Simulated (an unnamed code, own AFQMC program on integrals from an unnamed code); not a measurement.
# GeNH (singlet): AFQMC on the coupled-cluster ladder at distance Ge1–N2 = 1.343 Å, cc-pVDZ, part 2 of 2

unnamed code, Gaussian basis, and an in-house AFQMC program on its integrals; all values are calculated; cc-pVDZ, frozen cores. Earlier steps stand in the parts before.

**9. CCSDT(Q) on RHF**

Contents of in.yaml:

```yaml
crystal:
  periodic: [false, false, false]
  atoms:
    - {symbol: Ge, position_ang: [0.000000, 0.000000, 1.229560]}
    - {symbol: N, position_ang: [0.000000, 0.000000, -0.113440]}
    - {symbol: H, position_ang: [0.000000, 0.000000, -1.116121]}
basis:
  gaussian: {orbitals: cc-pVDZ}
magnetization: {spin_polarized: false}
correlation: {method: ccsdt_q, electrons: outside_noble_gas}
```

Run with:

```sh
> dft run in.yaml --threads 1 --pin off --events-out ev --progress --plain --max-ram 1382MiB
```

The program printed, shortened:

```text
Functional definition: HF
  name "HF"
  cite "Fock, Z. Phys. 61, 126 (1930) doi:10.1007/BF01340294"
  parent pbe
[...]
867 factors; integrals over basis functions are off by at most 1.3e-7 eV
[...]
mean field -57965.60691912 eV, -2130.1967637782 hartree, gradient 2.1e-6 eV, S^2 0.000000; 0 other end points of the search recorded, 0 dependent functions left out
15 core orbitals not correlated: weight in the atoms' cores, before any rotation towards them, 0.967 or more for the frozen orbitals, at most 0.025 for the correlated occupied ones
reference -57965.60691912 eV, -2130.1967637782 hartree; 5, 5 occupied and 26, 26 virtual orbitals, 867 factors
second order -6.36084271 eV of doubles, -0.00000000 eV of singles
cycle   1  -6.47709229 eV  change   -1.2e-1 eV  update   9.2e-2
[...]
cycle  13  -6.98517686 eV  change   -5.1e-7 eV  update   4.1e-7
perturbative correction -0.02629218 eV, -0.0009662199 hartree
Total energy: -57972.61838817 eV, -2130.4544305131 hartree
```

Run time: 4.9 s. Hardware: 1 thread of Arm Neoverse N1, shared host.

From the report: correlation -7.0115 eV; T1 0.017; largest double amplitude 0.07.

**10. Phaseless AFQMC, CISD trial on RHF**

It reads the integrals that the CCSD(T) run on this determinant wrote.

Run with:

```sh
> afqmc ham --method phaseless --trial cisd --walkers 100 --populations 1 --least-time 40 --time-step 0.005 --steps-per-block 50 --equilibration-blocks 28 --max-blocks 300 --target-error 0.00038 --factor-cut 1e-05 --seed 9759 --release-times 0.24,0.51,0.99,1.62,2.4 --release-step 0.03 --release-every 4 --taylor-order 6
```

The program printed:

```text
orbitals 31  electrons 5 5  factors 245 of 514
reference energy -2130.19676042 Eh
CCSD correlation -0.24795750 Eh in 10 cycles, weight of the determinant in the CISD state 0.8915
energy of the start -2130.444718 Eh
 block  time / (1/Eh)  mean weight  energy / Eh
     1     0.250  1.0021  -2130.441472
     2     0.500  0.9997  -2130.443067
     3     0.750  1.0000  -2130.446933
     4     1.000  0.9997  -2130.450516
     5     1.250  0.9994  -2130.451501
     6     1.500  1.0017  -2130.450528
     7     1.750  1.0002  -2130.454547
     8     2.000  1.0013  -2130.453021
     9     2.250  1.0008  -2130.455972
    10     2.500  1.0022  -2130.457197
    17     4.250  0.9999  -2130.451058
    25     6.250  0.9985  -2130.451790
    33     8.250  0.9981  -2130.492354
    41    10.250  1.0005  -2130.450636
    49    12.250  0.9998  -2130.452630
    57    14.250  0.9986  -2130.462426
    65    16.250  1.0006  -2130.455915
    73    18.250  1.0018  -2130.451309
    81    20.250  1.0019  -2130.449411
    89    22.250  0.9994  -2130.450724
    97    24.250  1.0009  -2130.455302
   105    26.250  0.9994  -2130.450421
   113    28.250  0.9992  -2130.451524
   121    30.250  1.0003  -2130.450829
   129    32.250  0.9997  -2130.465684
   137    34.250  1.0002  -2130.458636
   145    36.250  1.0008  -2130.458608
   153    38.250  1.0006  -2130.449874
   161    40.250  0.9986  -2130.459324
   169    42.250  1.0002  -2130.448506
   177    44.250  1.0001  -2130.449550
   185    46.250  1.0005  -2130.463991
   193    48.250  1.0013  -2130.449966
   201    50.250  0.9989  -2130.456047
   209    52.250  1.0000  -2130.457934
   217    54.250  0.9999  -2130.448722
   225    56.250  1.0002  -2130.455068
   233    58.250  1.0020  -2130.447015
   241    60.250  0.9996  -2130.452757
   249    62.250  1.0013  -2130.447067
   257    64.250  1.0024  -2130.452374
   265    66.250  0.9989  -2130.447925
   273    68.250  1.0003  -2130.453814
   281    70.250  1.0017  -2130.454966
   289    72.250  1.0000  -2130.450616
   297    74.250  1.0009  -2130.463635
   305    76.250  1.0007  -2130.449075
   313    78.250  1.0006  -2130.450420
   321    80.250  0.9995  -2130.458055
blocks merged  error / Eh  count
     1  0.000339  300
     2  0.000408  150
     4  0.000472  75
     8  0.000504  37
    16  0.000583  18
    32  0.000597  9
released: time / (1/Eh)  energy / Eh  error  mean overlap
  0.24  -2130.454888  0.000657  1.0032
  0.51  -2130.455021  0.000410  0.9849
  0.99  -2130.454950  0.000519  0.9762
  1.62  -2130.454813  0.000442  0.9644
  2.40  -2130.455395  0.000512  0.9543
energy -2130.454706 +/- 0.000583 Eh
```

Energy -57972.6259 ± 0.0159 eV. Caveats: constraint bias not in the error; error above the target.

**11. Phaseless AFQMC, single-determinant trial on RHF**

It reads the integrals that the CCSD(T) run on this determinant wrote.

Run with:

```sh
> afqmc ham --method phaseless --trial hf --walkers 200 --populations 1 --least-time 40 --time-step 0.005 --steps-per-block 20 --equilibration-blocks 112 --max-blocks 600 --target-error 0.00114 --factor-cut 1e-05 --seed 6585 --taylor-order 6
```

The program printed:

```text
orbitals 31  electrons 5 5  factors 245 of 514
reference energy -2130.19676042 Eh
CCSD correlation -0.24795750 Eh in 10 cycles, weight of the determinant in the CISD state 0.8915
energy of the start -2130.196761 Eh
 block  time / (1/Eh)  mean weight  energy / Eh
     1     0.100  1.0009  -2130.258853
     2     0.200  1.0010  -2130.290939
     3     0.300  1.0033  -2130.322387
     4     0.400  1.0020  -2130.347960
     5     0.500  0.9998  -2130.370337
     6     0.600  1.0007  -2130.392471
     7     0.700  1.0007  -2130.376621
     8     0.800  0.9989  -2130.380150
     9     0.900  1.0008  -2130.389467
    10     1.000  1.0014  -2130.400785
    18     1.800  1.0011  -2130.440120
    35     3.500  0.9999  -2130.429506
    52     5.200  0.9982  -2130.455093
    69     6.900  0.9989  -2130.469437
    86     8.600  1.0004  -2130.446404
   103    10.300  0.9981  -2130.435696
   120    12.000  1.0000  -2130.455852
   137    13.700  0.9991  -2130.478449
   154    15.400  1.0012  -2130.468390
   171    17.100  0.9988  -2130.449555
   188    18.800  0.9984  -2130.447781
   205    20.500  1.0007  -2130.428609
   222    22.200  0.9994  -2130.455287
   239    23.900  1.0008  -2130.444968
   256    25.600  1.0010  -2130.443610
   273    27.300  1.0014  -2130.489915
   290    29.000  1.0022  -2130.446233
   307    30.700  1.0002  -2130.450582
   324    32.400  1.0001  -2130.454272
   341    34.100  1.0018  -2130.494233
   358    35.800  0.9998  -2130.486174
   375    37.500  1.0012  -2130.426051
   392    39.200  1.0028  -2130.446020
   409    40.900  0.9991  -2130.451307
   426    42.600  1.0004  -2130.478665
   443    44.300  0.9999  -2130.475155
   460    46.000  0.9979  -2130.440644
   477    47.700  0.9986  -2130.451771
   494    49.400  0.9993  -2130.428925
   511    51.100  0.9989  -2130.473460
   528    52.800  0.9999  -2130.467300
   545    54.500  0.9976  -2130.432510
   562    56.200  1.0009  -2130.470574
   579    57.900  1.0006  -2130.427037
   596    59.600  1.0000  -2130.446509
   613    61.300  1.0017  -2130.433755
   630    63.000  0.9987  -2130.491570
   647    64.700  1.0010  -2130.431438
   664    66.400  1.0001  -2130.437037
   681    68.100  1.0002  -2130.440327
   698    69.800  0.9997  -2130.465331
blocks merged  error / Eh  count
     1  0.000902  600
     2  0.001210  300
     4  0.001604  150
     8  0.002024  75
    16  0.002506  37
    32  0.002987  18
    64  0.002959  9
energy -2130.453903 +/- 0.002987 Eh
```

Energy -57972.6040 ± 0.0813 eV. Caveats: constraint bias not in the error; error above the target.

**12. Free-projection AFQMC, CISD trial on RHF**

It reads the integrals that the CCSD(T) run on this determinant wrote.

Run with:

```sh
> afqmc ham --method free --trial cisd --walkers 100 --time-step 0.03 --max-blocks 80 --target-error 0.00038 --factor-cut 1e-05 --seed 3153 --times 0,0.21,0.42,0.81,1.2,1.8,2.4,3 --taylor-order 8
```

The program printed:

```text
orbitals 31  electrons 5 5  factors 245 of 514
reference energy -2130.19676042 Eh
CCSD correlation -0.24795750 Eh in 10 cycles, weight of the determinant in the CISD state 0.8915
repeat  energy at the last time / Eh  error
    10  -2130.455119  0.000927
    20  -2130.454595  0.001057
    30  -2130.453680  0.000872
    40  -2130.453896  0.000705
    50  -2130.454068  0.000684
    60  -2130.454107  0.000611
    70  -2130.454147  0.000546
    80  -2130.454088  0.000508
time / (1/Eh)  energy / Eh  error  mean overlap
  0.00  -2130.444395  0.000338  1.1204
  0.21  -2130.449311  0.000297  1.1149
  0.42  -2130.451672  0.000306  1.1082
  0.81  -2130.453283  0.000255  1.1038
  1.20  -2130.453162  0.000344  1.1091
  1.80  -2130.453976  0.000336  1.1115
  2.40  -2130.454279  0.000406  1.0983
  3.00  -2130.454088  0.000508  1.0953
energy -2130.454088 +/- 0.000508 Eh
```

Energy -57972.6091 ± 0.0138 eV. Caveats: remainder of the start not in the error.

**13. Free-projection AFQMC, CISD trial on RHF (settings varied)**

It reads the integrals that the CCSD(T) run on this determinant wrote.

Run with:

```sh
> afqmc ham --method free --trial cisd --walkers 50 --time-step 0.02 --max-blocks 60 --target-error 0.00076 --factor-cut 0.0001 --seed 1388 --times 0.0,0.5,1.0,2.0,3.0,4.0 --taylor-order 4
```

The program printed:

```text
orbitals 31  electrons 5 5  factors 207 of 514
reference energy -2130.19676042 Eh
CCSD correlation -0.24795589 Eh in 10 cycles, weight of the determinant in the CISD state 0.8915
repeat  energy at the last time / Eh  error
    10  -2130.451622  0.002353
    20  -2130.452488  0.001551
    30  -2130.452880  0.001157
    40  -2130.453312  0.001028
    50  -2130.453144  0.000865
    60  -2130.453716  0.000908
time / (1/Eh)  energy / Eh  error  mean overlap
  0.00  -2130.444321  0.000496  1.1212
  0.50  -2130.451705  0.000489  1.1238
  1.00  -2130.453496  0.000475  1.1125
  2.00  -2130.453548  0.000550  1.1331
  3.00  -2130.453884  0.000699  1.1393
  4.00  -2130.453716  0.000908  1.1727
energy -2130.453716 +/- 0.000908 Eh
```

Energy -57972.5990 ± 0.0247 eV. Caveats: remainder of the start not in the error.

**14. UHF**

in.yaml, as its differences from that of step 9:

```diff
@@ -8,3 +8,4 @@
   gaussian: {orbitals: cc-pVDZ}
-magnetization: {spin_polarized: false}
-correlation: {method: ccsdt_q, electrons: outside_noble_gas}
+magnetization: {spin_polarized: true, initial_magnetization: 0}
+hamiltonian: {xc: hf}
+output: {orbitals: {seedname: orbitals}}
```

Run with:

```sh
> dft run in.yaml --threads 1 --pin off --events-out ev --progress --plain --max-ram 1382MiB
```

The program printed:

```text
Functional definition: HF
  name "HF"
  cite "Fock, Z. Phys. 61, 126 (1930) doi:10.1007/BF01340294"
  parent pbe
  exchange = exact_x
  correlation = 0
514 factors; integrals over basis functions are off by at most 9.8e-4 eV
mean field evaluation 1: about -57962.3270 eV, gradient 2.8e1 eV
mean field evaluation 2: about -57962.3315 eV, gradient 2.8e1 eV
mean field evaluation 4: about -57965.5883 eV, gradient 1.5e0 eV
mean field evaluation 8: about -57965.6068 eV, gradient 4.7e-4 eV
mean field -57965.60682782 eV, -2130.1967604230 hartree, gradient 1.5e-5 eV, S^2 0.000000; 0 other end points of the search recorded, 0 dependent functions left out
reference -57965.60682782 eV, -2130.1967604230 hartree; 20, 20 occupied and 26, 26 virtual orbitals, 514 factors
Total energy: -57965.60682782 eV, -2130.1967604230 hartree
```

It took 0.91 s on 1 thread of Arm Neoverse N1, shared host.

From the report: ⟨S²⟩ of the determinant 0.000 (pure singlet: 0.00).

**15. AFQMC on the ladder**

On the RHF determinant, counted from CCSDT(Q) (a yardstick, not exact):

```tsv
level	energy (eV)	from CCSDT(Q) (kJ/mol)	statistical error (kJ/mol)
HF	-57965.6068	+676.5	
MP2	-57971.9677	+62.8	
CCSD	-57972.3541	+25.5	
CCSD(T)	-57972.5796	+3.7	
CCSDT(Q)	-57972.6184	0.0	
Phaseless AFQMC, CISD trial, step 0.005, 100 walkers	-57972.6259	-0.7	1.5
Phaseless AFQMC, single-determinant trial, step 0.005, 200 walkers	-57972.6040	+1.4	7.8
Free-projection AFQMC, CISD trial, step 0.03, 100 walkers	-57972.6091	+0.9	1.3
Free-projection AFQMC, CISD trial, step 0.02, 50 walkers	-57972.5990	+1.9	2.4
```

The functionals' totals stand on their own zeros and serve differences with other points: PBE -58008.544 eV; r2SCAN -58017.770 eV; PBE0 -58010.026 eV; B3LYP -58020.156 eV; wB97M-V -58015.441 eV; B2PLYP -58006.132 eV.

**16. Summary of results**

The summary covers parts 1 to 2.

| quantity | value |
| --- | --- |
| CCSD(T) on RHF from CCSDT(Q) | +3.7 kJ/mol |
| Phaseless AFQMC, CISD trial on RHF from CCSDT(Q) | -0.7 ± 1.5 kJ/mol |
| Phaseless AFQMC, single-determinant trial on RHF from CCSDT(Q) | +1.4 ± 7.8 kJ/mol |
| Free-projection AFQMC, CISD trial on RHF from CCSDT(Q) | +0.9 ± 1.3 kJ/mol |

**Reading.** On RHF the phaseless walk with the CISD trial lies -0.7 kJ/mol from CCSDT(Q), within three error bars. Free projection has no constraint; at the last time it gives +0.9 ± 1.3 kJ/mol. Error bars are statistical and leave out the constraint, the time step and what remains of the start.
